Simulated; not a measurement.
# Al2O3: Se on a O site, part 2 of 3

Aim: put Se on a O site into a supercell of Al2O3, relax it, and see where its spin, its levels and any extra charge sit.

DFT PBE, scalar-relativistic, plane waves, PAW. Earlier steps stand in the parts before.

## (3) Relaxing the defect cell


Contents of input.yaml:

```yaml
crystal:
  lattice:
    - [-4.7605, -2.748476, 4.331867]
    - [4.7605, -2.748476, 4.331867]
    - [0.0, 5.496952, 4.331867]
  atoms:
    - { symbol: Al, position: [0.3481170415, 0.3445708526, 0.3561030719], spin: 0.5 }
    - { symbol: Al, position: [0.85216, 0.85216, 0.35216] }
    - { symbol: Al, position: [0.85216, 0.35216, 0.85216] }
    - { symbol: Al, position: [0.35216, 0.85216, 0.85216] }
    - { symbol: Al, position: [0.1422050123, 0.1422308002, 0.1445117118], spin: 0.5 }
    - { symbol: Al, position: [0.64784, 0.64784, 0.14784] }
    - { symbol: Al, position: [0.64784, 0.14784, 0.64784] }
    - { symbol: Al, position: [0.14784, 0.64784, 0.64784] }
    - { symbol: Al, position: [0.64784, 0.14784, 0.14784] }
    - { symbol: Al, position: [0.1583852109, 0.6436477028, 0.1448142593], spin: 0.5 }
    - { symbol: Al, position: [0.14784, 0.14784, 0.64784] }
    - { symbol: Al, position: [0.64784, 0.64784, 0.64784] }
    - { symbol: Al, position: [0.8569982893, 0.34533376, 0.3524881899], spin: 0.5 }
    - { symbol: Al, position: [0.35216, 0.85216, 0.35216] }
    - { symbol: Al, position: [0.35216, 0.35216, 0.85216] }
    - { symbol: Al, position: [0.85216, 0.85216, 0.85216] }
    - { symbol: Se, position: [0.0961975188, 0.4054413307, 0.2516268715], spin: 0.5 }
    - { symbol: O, position: [0.59666, 0.90334, 0.25] }
    - { symbol: O, position: [0.59666, 0.40334, 0.75] }
    - { symbol: O, position: [0.09666, 0.90334, 0.75] }
    - { symbol: O, position: [0.2516612659, 0.0927427536, 0.3965620682] }
    - { symbol: O, position: [0.7507961018, 0.597761524, 0.3969927872] }
    - { symbol: O, position: [0.75, 0.09666, 0.90334] }
    - { symbol: O, position: [0.2515900213, 0.601386648, 0.9043499987] }
    - { symbol: O, position: [0.4075058547, 0.2468044266, 0.0948618804] }
    - { symbol: O, position: [0.9089549089, 0.7548886281, 0.097923551] }
    - { symbol: O, position: [0.9120759873, 0.2544117121, 0.5937249242] }
    - { symbol: O, position: [0.40334, 0.75, 0.59666] }
    - { symbol: O, position: [0.9119906544, 0.0918273104, 0.2490982294] }
    - { symbol: O, position: [0.4053503094, 0.6030999441, 0.2417888565] }
    - { symbol: O, position: [0.40334, 0.09666, 0.75] }
    - { symbol: O, position: [0.90334, 0.59666, 0.75] }
    - { symbol: O, position: [0.7534518921, 0.399391746, 0.0897365021] }
    - { symbol: O, position: [0.25, 0.90334, 0.09666] }
    - { symbol: O, position: [0.2512820586, 0.4094215199, 0.5976003134] }
    - { symbol: O, position: [0.75, 0.90334, 0.59666] }
    - { symbol: O, position: [0.59666, 0.25, 0.40334] }
    - { symbol: O, position: [0.0978870223, 0.749674967, 0.39942196] }
    - { symbol: O, position: [0.1009407171, 0.2477740236, 0.9054237853] }
    - { symbol: O, position: [0.59666, 0.75, 0.90334] }
magnetization:
  spin_polarized: true
basis:
  ecutwfc: 420
  fft_grid_basis: typed
kpoints:
  mp_grid: { grid: [3, 3, 3] }
hamiltonian:
  xc: pbe
  pseudopotentials: { kind: paw }
scf:
  occupations: { method: gaussian, width: 0.05 }
output:
  forces: true
  stress: false
  eigenvalues: false
  bader: false
  write_density: false
  volumetric_format: npy
  populations: true
relax:
  adjacent_minimum: "off"
  max_steps: 25
  f_tol: 0.05
```

Command:

```
$ dft run input.yaml --threads 4 --pin off --max-ram 10240MiB --backend cpu --events-out ev --progress --plain --runs-dir out
```

The program printed:

```text
settings of this run that can trade accuracy for cost: output.eigenvalues: false. Do not mix this run's numbers with those of runs without the same settings; the input reference describes each key
Warning: RAYON_NUM_THREADS=4 ignored (pool sized by the plan → 4); use --threads N
Engine: dft, x86_64-unknown-linux-gnu
Pseudopotentials: kind: paw
Pseudopotential: Al, paw, valence charge 3, recommended cutoff 420 eV (normal), Al.paw
Pseudopotential: Se, paw, valence charge 16, recommended cutoff 420 eV (normal), Se.paw
Pseudopotential: O, paw, valence charge 6, recommended cutoff 420 eV (normal), O.paw
Functional definition: PBE
  parameter kappa = 0.804
  parameter beta = 0.06672455060314922
  exchange = pbe_x(kappa = kappa, mu = beta*pi^2/3)
  correlation = pbe_c(beta = beta)
Crystal: 40 atoms, lattice volume = 340.072 Å³
Basis set: ecut = 420 eV, 6681 PW (Γ), exchange–correlation on 96×96×96 points (8 copies of the dense FFT grid, shifted against one another)
Bands: 143, of which v1, the nominal top of the filled ones, is band 101 counted from 1 (100 counted from 0)
Symmetry: 1 space group operations
Space group: P1 (ITA 1), of the structure as read, at distance tolerance 7.0e-5 Å
Magnetic group: BNS 1.1 (UNI 1), of the structure as read, at distance tolerance 7.0e-5 Å
k-points: 14 of 27 (time reversal used)
Non-local potential: Al, projectors of the file, l = 0: 2, l = 1: 2, l = 2: 1
Non-local potential: Se, projectors of the file, l = 0: 2, l = 1: 2, l = 2: 3, l = 3: 1
Non-local potential: O, projectors of the file, l = 0: 2, l = 1: 2, l = 2: 1
PAW form: soft (Blöchl's): semilocal exchange-correlation on the pseudo side does not see the compensation charge
PAW one-centre angular grid: Al, 110 points (default); XC on 64 Gauss nodes
PAW one-centre angular grid: Se, 590 points (default); XC on 64 Gauss nodes
PAW one-centre angular grid: O, 110 points (default); XC on 64 Gauss nodes
Initial density: superposition of atomic densities (chi_scale 0.1, normalization cell, long waves kept (reshape's long-wave potential 0.39 eV rms))
Starting moments: Σ|m| = 2.5 μB on 5 of 40 sites
Initial wavefunctions: pseudopotential atomic-orbital guess
Functional: x = pbe(κ = 0.804, μ = 0.2195149727645171), c = pbe(β = 0.06672455060314922)
SCF iter   1: F=—  HF=-27182.187274 eV  |F-HF|=—  |Δ(HF+E_count)|=         —  Δρ=6.47e-2 (↑6.14e-2 ↓6.47e-2)  dr2=5.28e1  dr2_m=4.78e-1  M=0.000 μB ∫|m|=0.315 μB  β_m=0.30  ethr=3.10e-3  ⟨swp⟩=7.0  Hψ=19540  notcnv=0  defer=543
preconditioner: auto → Resta (q_TF=auto, 2.501 Å⁻¹)  ε∞=3.3  [insulator: Δε(μ)=7.143 eV  Ē_g=18.232 eV  σ=0.050 eV  W_gap=1.00  n_scr=86 (ndim 8)  ℏωp=27.9 eV  f_vac=0.000  D(μ)=0.00/eV (n_scr^D=0)  ε∞_Penn≈3.3]
spin=Collinear: Resta preconditioning applied to the charge; magnetization (m = ρ↑ − ρ↓) channel mixes plain (no charge-response kernel on spin).
SCF iter   2: F=—  HF=-27170.533453 eV  |F-HF|=—  |Δ(HF+E_count)|=    1.17e1  Δρ=3.36e-2 (↑3.09e-2 ↓3.36e-2)  dr2=1.53e1  dr2_m=2.34e-1  M=0.000 μB ∫|m|=0.264 μB  β_m=0.30  ethr=3.10e-3  ⟨swp⟩=2.1  Hψ=7314  notcnv=0  defer=988
SCF iter   3: F=—  HF=-27166.551777 eV  |F-HF|=—  |Δ(HF+E_count)|=    3.98e0  Δρ=1.81e-2 (↑1.66e-2 ↓1.81e-2)  dr2=2.33e0  dr2_m=1.15e-1  M=0.000 μB ∫|m|=0.214 μB  β_m=0.30  ethr=3.10e-3  ⟨swp⟩=4.0  Hψ=6327  notcnv=0  defer=987
SCF iter   4: F=—  HF=-27166.093121 eV  |F-HF|=—  |Δ(HF+E_count)|=   4.59e-1  Δρ=5.77e-3 (↑5.23e-3 ↓5.77e-3)  dr2=8.01e-2  dr2_m=5.63e-2  M=0.000 μB ∫|m|=0.160 μB  β_m=0.30  ethr=1.16e-3  ⟨swp⟩=3.4  Hψ=6978  notcnv=0  defer=987
SCF iter   5: F=—  HF=-27166.111958 eV  |F-HF|=—  |Δ(HF+E_count)|=   1.88e-2  Δρ=3.67e-3 (↑3.41e-3 ↓3.67e-3)  dr2=2.94e-2  dr2_m=2.79e-2  M=0.000 μB ∫|m|=0.124 μB  β_m=0.30  ethr=3.97e-5  ⟨swp⟩=2.1  Hψ=7237  notcnv=0  defer=984
SCF iter   6: F=—  HF=-27166.128786 eV  |F-HF|=—  |Δ(HF+E_count)|=   1.68e-2  Δρ=2.18e-3 (↑2.18e-3 ↓2.10e-3)  dr2=7.75e-4  dr2_m=1.40e-2  M=0.000 μB ∫|m|=0.096 μB  β_m=0.30  ethr=1.45e-5  ⟨swp⟩=2.2  Hψ=5597  notcnv=0  defer=984
Mixer restart at iter 6: flushing history
spin-set hold released at iteration 6 (site moments contracting): the magnetisation degrees of freedom join the quasi-Newton model from the next iteration; the mixer history was flushed
SCF iter   7: F=—  HF=-27166.132651 eV  |F-HF|=—  |Δ(HF+E_count)|=   3.87e-3  Δρ=1.55e-3 (↑1.55e-3 ↓1.48e-3)  dr2=4.72e-4  dr2_m=7.01e-3  M=0.000 μB ∫|m|=0.074 μB  β_m=0.65  ethr=3.84e-7  ⟨swp⟩=2.0  Hψ=6028  notcnv=0  defer=984
SCF iter   8: F=—  HF=-27166.137505 eV  |F-HF|=—  |Δ(HF+E_count)|=   4.85e-3  Δρ=1.42e-4 (↑1.40e-4 ↓1.42e-4)  dr2=2.56e-5  dr2_m=5.62e-5  M=0.000 μB ∫|m|=0.013 μB  β_m=0.70  ethr=2.34e-7  ⟨swp⟩=3.1  Hψ=7772  notcnv=0  defer=984
SCF iter   9: F=—  HF=-27166.137569 eV  |F-HF|=—  |Δ(HF+E_count)|=   6.42e-5  Δρ=6.81e-5 (↑6.81e-5 ↓6.44e-5)  dr2=7.60e-6  dr2_m=1.21e-5  M=0.000 μB ∫|m|=0.006 μB  β_m=0.83  ethr=1.27e-8  ⟨swp⟩=3.0  Hψ=9772  notcnv=0
SCF iter  10: F=-27166.137584 eV  HF=-27166.137585 eV  |F-HF|=1.10e-6  |Δ(HF+E_count)|=   1.63e-5  Δρ=1.39e-5 (↑1.30e-5 ↓1.39e-5)  dr2=1.63e-6  dr2_m=5.63e-8  M=0.000 μB ∫|m|=0.000 μB  ethr=3.76e-9  ⟨swp⟩=3.0  Hψ=9772  notcnv=0
WARN: the starting moments were not kept: the SCF closed with an absolute magnetisation of 3.8e-4 μB, where they sum to 2.5 μB in size (5 sites). That is at most 0.1 of that sum. Measured as dr2_m measures the in/out step, that magnetisation stands 7.8e-9 eV from none, at or under the dr2_threshold of 6.3e-5 eV: it is no larger than a step whose dr2_m would equal this threshold. The system may hold no moment; this SCF shows only that its start led to no more than that. To try another start: raise the starting moments (crystal.atoms[].spin, magnetization.per_species, magnetization.initial_magnetization, or on a non-collinear deck that types none of these the spinor_matrix: blocks that start its atoms; where the total moment is fixed, keep their sum and leave initial_magnetization as it is; typed ones take the place of any that the run laid by itself, positive ones on a crystal's lanthanoids without a Hubbard term where scf.initial_density.shell_occupations: [] is typed) or, if the notice of its spin-set hold's release reads "site moments contracting" or "site moments show no strong build", lengthen the hold (scf.mixing.spin_hold: { on: { confirm: 4 } }). Each may lead to a state that holds a moment. A second SCF, from the converged charge density, with the starting moments and any scf.initial_density.shell_occupations laid on it anew, would have followed, and was not run: the deck does not ask for one (magnetization.retry_lost_moments is false, the default). To let it run, set magnetization.retry_lost_moments: true and run the deck again, where that key's refused combinations let it; where memory then withholds it, that run's warning says so.
SCF 1 converged in 10 iterations: F = -27166.137584 eV  dr2 = 1.63e-6
relax step   1: F+E_penalty+E_count = -27166.13758390 eV  Δ(F+E_penalty+E_count) = +0.000e0 eV  max|allowed force component| = 1.073e1 eV/Å  Δτ_max = 0.0000 Å  (10 SCF iters, dr2 threshold 6.25e-5 eV, accepted)
[... 13 lines left out ...]
relax step   2: F+E_penalty+E_count = -27171.00158356 eV  Δ(F+E_penalty+E_count) = -4.864e0 eV  max|allowed force component| = 3.111e0 eV/Å  Δτ_max = 0.1948 Å  (5 SCF iters, dr2 threshold 1.00e-4 eV, accepted)
[... 12 lines left out ...]
relax step   3: F+E_penalty+E_count = -27172.05513839 eV  Δ(F+E_penalty+E_count) = -1.054e0 eV  max|allowed force component| = 8.529e-1 eV/Å  Δτ_max = 0.2000 Å  (6 SCF iters, dr2 threshold 1.00e-4 eV, accepted)
[... 9 lines left out ...]
relax step   4: F+E_penalty+E_count = -27172.28513747 eV  Δ(F+E_penalty+E_count) = -2.300e-1 eV  max|allowed force component| = 1.377e-1 eV/Å  Δτ_max = 0.0575 Å  (5 SCF iters, dr2 threshold 5.47e-5 eV, accepted)
[... 13 lines left out ...]
relax step   5: F+E_penalty+E_count = -27172.28739210 eV  Δ(F+E_penalty+E_count) = -2.255e-3 eV  max|allowed force component| = 9.507e-3 eV/Å  Δτ_max = 0.0082 Å  (7 SCF iters, accepted)
SCF converged after 7 iterations
Magnetization: 0.0000 μB (101.0000 up, 101.0000 down)
Absolute magnetization: 0.0000 μB (∫|ρ↑−ρ↓|, with the PAW one-centre terms)
Spin contamination: 0.0000 ħ² per cell (⟨S²⟩ above its minimum at these occupations)
Per-site moments (μB) at R_I (Å): [(-3.5198179277710473e-9, 0.728458397645049), (-9.343430721363095e-10, 0.7498760687816048), (4.698032134436719e-10, 0.7640915377740558), (-3.477345909577624e-9, 0.7440887628096136), (-2.5635210710500382e-9, 0.7283497604336465), (2.2219609417674234e-10, 0.7499413466230408), (-1.6600263959373779e-9, 0.7440185040203919), (1.2728459801667478e-10, 0.7640669255634046), (2.6380405072825695e-9, 0.7471703635974061), (4.784687805160193e-9, 0.7229914718288271), (1.7488386043940094e-9, 0.7599387096903313), (-3.212436999059442e-10, 0.7512048673580461), (4.666514292817247e-10, 0.7229965409266332), (7.85745833525952e-10, 0.7470633041785225), (2.2243596399647464e-9, 0.7599332230676437), (-1.4171070933157264e-10, 0.7511819905264159), (-2.2342739413448497e-10, 0.875250018548545), (-4.515414341087037e-9, 0.7517093020378721), (4.9435426179119725e-9, 0.7606839896860843), (8.384349278276872e-9, 0.7607058150340995), (-6.509452809822454e-8, 0.7516268999606108), (-8.624802942775876e-9, 0.7512048673580461), (2.8036249929879075e-10, 0.7471703635974061), (7.057874363244845e-8, 0.7543833442218424), (-7.300387765727417e-8, 0.7516553711972053), (-2.1065885682988048e-8, 0.7511819905264159), (7.076130278872735e-8, 0.7541634760968673), (1.2343018725877136e-9, 0.7470633041785225), (9.539539824686859e-8, 0.7498760687816048), (8.917803754116708e-8, 0.7499413466230408), (-5.782149616417596e-9, 0.7440185040203919), (1.0223724432919398e-9, 0.7681124898458725), (-6.397583612420313e-8, 0.7634428303993531), (3.729786868878265e-8, 0.7229914718288271), (-2.5190718435098405e-8, 0.7640669255634046), (2.383191649606608e-9, 0.7606671676050456), (-1.8867719476382133e-8, 0.7229965409266332), (-4.8406983753054327e-8, 0.763552390020481), (-1.068660037038647e-8, 0.7640915377740558), (1.585407888360436e-9, 0.7605866280407548)]
Free energy (F): -27172.287392 eV
Harris-Foulkes:  -27172.287392 eV  (|F-HF|=1.45e-9)
Internal energy: -27172.287392 eV  (E = F + TS)
E sigma→0 (E₀):  -27172.287392 eV
Fermi energy:    12.380240 eV
--- Per-component energies (eV) ---
  E_band       = 39.809863
  E_kinetic    = 4715.881019
  E_local      = -9886.417968  (includes V_loc(G=0)·N_el)
  E_nonlocal   = 657.313665
  E_hartree    = 4019.427532
  E_xc         = -2498.012974
  E_vxc        = -2809.532287  (∫ρ·V_xc dr)
  E_paw        = -13041.247105  (= ΣΔE_a)
  E_vpaw       = -676.347543  (= ΣTr[D̂ρ^β])
  E_aug_tail   = 0.057776  (compensation charges beyond the density's cutoff)
  E_ewald      = -11139.289338
  E_smearing   = -0.000000  (= −TS)
  E_closure    = 0.000000  (closes the sum)
  Σ components = -27172.287392   (vs F -27172.287392, Δ=0.00e0)
--- Forces (eV/Å), atoms counted from 1 ---
  atom   1  Al    -0.00609786     0.00226306     0.00950722
  atom   2  Al     0.00240711     0.00052635     0.00186679
  atom   3  Al    -0.00041048    -0.00406510    -0.00324534
  atom   4  Al     0.00130698     0.00018602     0.00194171
  atom   5  Al    -0.00734224    -0.00467204    -0.00457951
  atom   6  Al     0.00272768     0.00223359    -0.00011076
  atom   7  Al     0.00005959    -0.00055400     0.00103105
  atom   8  Al    -0.00148916     0.00374298     0.00173491
  atom   9  Al    -0.00580383    -0.00112473    -0.00041697
  atom  10  Al    -0.00309766    -0.00476465    -0.00714564
  atom  11  Al     0.00198018     0.00321275     0.00016714
  atom  12  Al    -0.00368200     0.00002069     0.00133969
  atom  13  Al    -0.00434105    -0.00076727     0.00173035
  atom  14  Al    -0.00471438     0.00067124    -0.00113721
  atom  15  Al     0.00238375    -0.00651369     0.00050874
  atom  16  Al    -0.00447093    -0.00171403     0.00003639
  atom  17  Se    -0.00118791     0.00107566    -0.00001083
  atom  18  O      0.00522364    -0.00054586     0.00018494
  atom  19  O      0.00293937     0.00054756     0.00300962
  atom  20  O      0.00303476     0.00071468    -0.00110702
  atom  21  O      0.00554857    -0.00095966     0.00112296
  atom  22  O      0.00933088     0.00324821    -0.00118583
  atom  23  O     -0.00145459     0.00485924     0.00455304
  atom  24  O      0.00405355     0.00364129     0.00180281
  atom  25  O      0.00582204    -0.00007367    -0.00120048
  atom  26  O      0.00904641    -0.00143852    -0.00154474
  atom  27  O      0.00642706    -0.00406536    -0.00271767
  atom  28  O     -0.00154153    -0.00066560    -0.00302688
  atom  29  O     -0.00620055    -0.00278389    -0.00015162
  atom  30  O     -0.00671761     0.00273671     0.00055228
  atom  31  O      0.00445030     0.00047473    -0.00052912
  atom  32  O     -0.00659907     0.00006791    -0.00032849
  atom  33  O     -0.00195152     0.00077387    -0.00611511
  atom  34  O     -0.00025893     0.00635671     0.00330849
  atom  35  O     -0.00012788    -0.00082475     0.00081285
  atom  36  O     -0.00001121    -0.00096399    -0.00363213
  atom  37  O      0.00249441    -0.00368256    -0.00285670
  atom  38  O      0.00005192    -0.00129454     0.00642062
  atom  39  O      0.00000595     0.00372425    -0.00167647
  atom  40  O     -0.00175128     0.00037571     0.00108869
  max |Σ_I F_I| component: 4.25e-5 eV/Å
--- Relaxed structure (5 steps of the walk, 5 accepted, 0 SCFs on fresh bases) ---
  F+E_penalty+E_count = -27172.28739210 eV   max|allowed force component| = 9.507e-3 eV/Å
  atoms:
    - { symbol: Al, position: [0.3693661671727937, 0.35329667476909316, 0.3560645018557562] }
    - { symbol: Al, position: [0.8505884694173462, 0.8497666333782075, 0.35434318926856884] }
    - { symbol: Al, position: [0.853557629684355, 0.3495394854101063, 0.8555832249142937] }
    - { symbol: Al, position: [0.36129989722151534, 0.8529226034766914, 0.8372701439649259] }
    - { symbol: Al, position: [0.14747949570193858, 0.1314550633978055, 0.14224699305194113] }
    - { symbol: Al, position: [0.6511247950166783, 0.6503155034121529, 0.14397441409342648] }
    - { symbol: Al, position: [0.6479425102936299, 0.13956006135520937, 0.66107241962841] }
    - { symbol: Al, position: [0.15135924524424255, 0.6473325828698417, 0.6427783234062434] }
    - { symbol: Al, position: [0.6500724746317275, 0.13948045180222302, 0.1414180217611067] }
    - { symbol: Al, position: [0.1579104437745198, 0.6914887138006538, 0.12297060215339098] }
    - { symbol: Al, position: [0.1486691027628224, 0.1480260818241801, 0.6429768672208185] }
    - { symbol: Al, position: [0.6502818667266883, 0.6448590900284096, 0.6519527155295235] }
    - { symbol: Al, position: [0.8093861551629122, 0.34309391443358167, 0.3755525392671287] }
    - { symbol: Al, position: [0.3614680831540612, 0.850847557494621, 0.35695697380460245] }
    - { symbol: Al, position: [0.352850507824781, 0.35221264023067256, 0.8553942504327495] }
    - { symbol: Al, position: [0.8560475236718129, 0.8506153872683409, 0.8464276307816748] }
    - { symbol: Se, position: [0.08026929839535854, 0.42056720831685435, 0.24911450155710982] }
    - { symbol: O, position: [0.5989589567429314, 0.9019460443628536, 0.24916999693589337] }
    - { symbol: O, position: [0.5992054464160088, 0.40078236486091157, 0.7505962740200542] }
    - { symbol: O, position: [0.10011109173368132, 0.9016722302845126, 0.7477009848962689] }
    - { symbol: O, position: [0.25589606538142373, 0.09014412456872337, 0.40395627573562476] }
    - { symbol: O, position: [0.7385085496801667, 0.5984778540960456, 0.4071821524117878] }
    - { symbol: O, position: [0.7518577593102006, 0.09215173601257409, 0.9025808705455178] }
    - { symbol: O, position: [0.2586704511972663, 0.6033860895320368, 0.8946639269991128] }
    - { symbol: O, position: [0.41074319391998193, 0.24498544312468212, 0.09440954375889371] }
    - { symbol: O, position: [0.9024825690831241, 0.7624189818765685, 0.09118505320931503] }
    - { symbol: O, position: [0.8975236187056974, 0.2422180880450695, 0.6037173647691165] }
    - { symbol: O, position: [0.40877099076891793, 0.7490460244483124, 0.5957540028520114] }
    - { symbol: O, position: [0.896733731967864, 0.08872497017176517, 0.24912821617730382] }
    - { symbol: O, position: [0.41215675999401563, 0.6041550132145999, 0.2492220736799307] }
    - { symbol: O, position: [0.40523295819092164, 0.0956527219625743, 0.7491718694075294] }
    - { symbol: O, position: [0.9078947235097014, 0.5929982512014194, 0.7491846892173643] }
    - { symbol: O, position: [0.7355415017928707, 0.40012882683944784, 0.09703268745859078] }
    - { symbol: O, position: [0.26674173245933785, 0.9099091159698761, 0.08394698169296294] }
    - { symbol: O, position: [0.25884816892845086, 0.4024881013561894, 0.602259088944173] }
    - { symbol: O, position: [0.7515574874540868, 0.8995289818331829, 0.5986244631514871] }
    - { symbol: O, position: [0.5910092315058438, 0.23415491439625077, 0.41436844005265927] }
    - { symbol: O, position: [0.10080301445246875, 0.7653073745317782, 0.40129322094182623] }
    - { symbol: O, position: [0.09842111312347784, 0.24204504331519747, 0.8960477386418884] }
    - { symbol: O, position: [0.6013670844243749, 0.7493877004267815, 0.8997357326090152] }
--- Löwdin populations: 40 sites ---
  site symbol       q [e]    m [muB]
     0     Al      1.8027    -0.0000
     1     Al      1.7064    -0.0000
     2     Al      1.7050     0.0000
     3     Al      1.7010    -0.0000
     4     Al      1.8025    -0.0000
     5     Al      1.7064     0.0000
     6     Al      1.7010    -0.0000
     7     Al      1.7050     0.0000
     8     Al      1.6998     0.0000
     9     Al      1.8276    -0.0000
    10     Al      1.7077     0.0000
    11     Al      1.7077    -0.0000
    12     Al      1.8275    -0.0000
    13     Al      1.6997     0.0000
    14     Al      1.7077     0.0000
    15     Al      1.7077    -0.0000
    16     Se     16.2016    -0.0000
    17      O      6.8080    -0.0000
    18      O      6.8009     0.0000
    19      O      6.8009     0.0000
    20      O      6.8054    -0.0000
    21      O      6.8093    -0.0000
    22      O      6.8070     0.0000
    23      O      6.8046     0.0000
    24      O      6.8054    -0.0000
    25      O      6.8092    -0.0000
    26      O      6.8047     0.0000
    27      O      6.8070     0.0000
    28      O      6.8052     0.0000
    29      O      6.8051     0.0000
    30      O      6.8103    -0.0000
    31      O      6.7952     0.0000
    32      O      6.8027    -0.0000
    33      O      6.8102     0.0000
    34      O      6.8017    -0.0000
    35      O      6.8021     0.0000
    36      O      6.8101    -0.0000
    37      O      6.8026    -0.0000
    38      O      6.8017    -0.0000
    39      O      6.8021     0.0000
  spilling = 0.007780 (of n_electrons = 202.000000)
settings of this run that can trade accuracy for cost: output.eigenvalues: false. Do not mix this run's numbers with those of runs without the same settings; the input reference describes each key
```

Run time: 53 s. Hardware: 4 threads of AMD EPYC 9R45 (Zen 5), shared host; peak memory 1.9 GiB.

```
step  energy from step 1 (eV)  largest force component (eV/Å)
   1                    0.000                          10.727
   2                   -4.864                           3.111
   3                   -5.918                           0.853
   4                   -6.148                           0.138
   5                   -6.150                           0.010
```

[end of part 2 of 3]
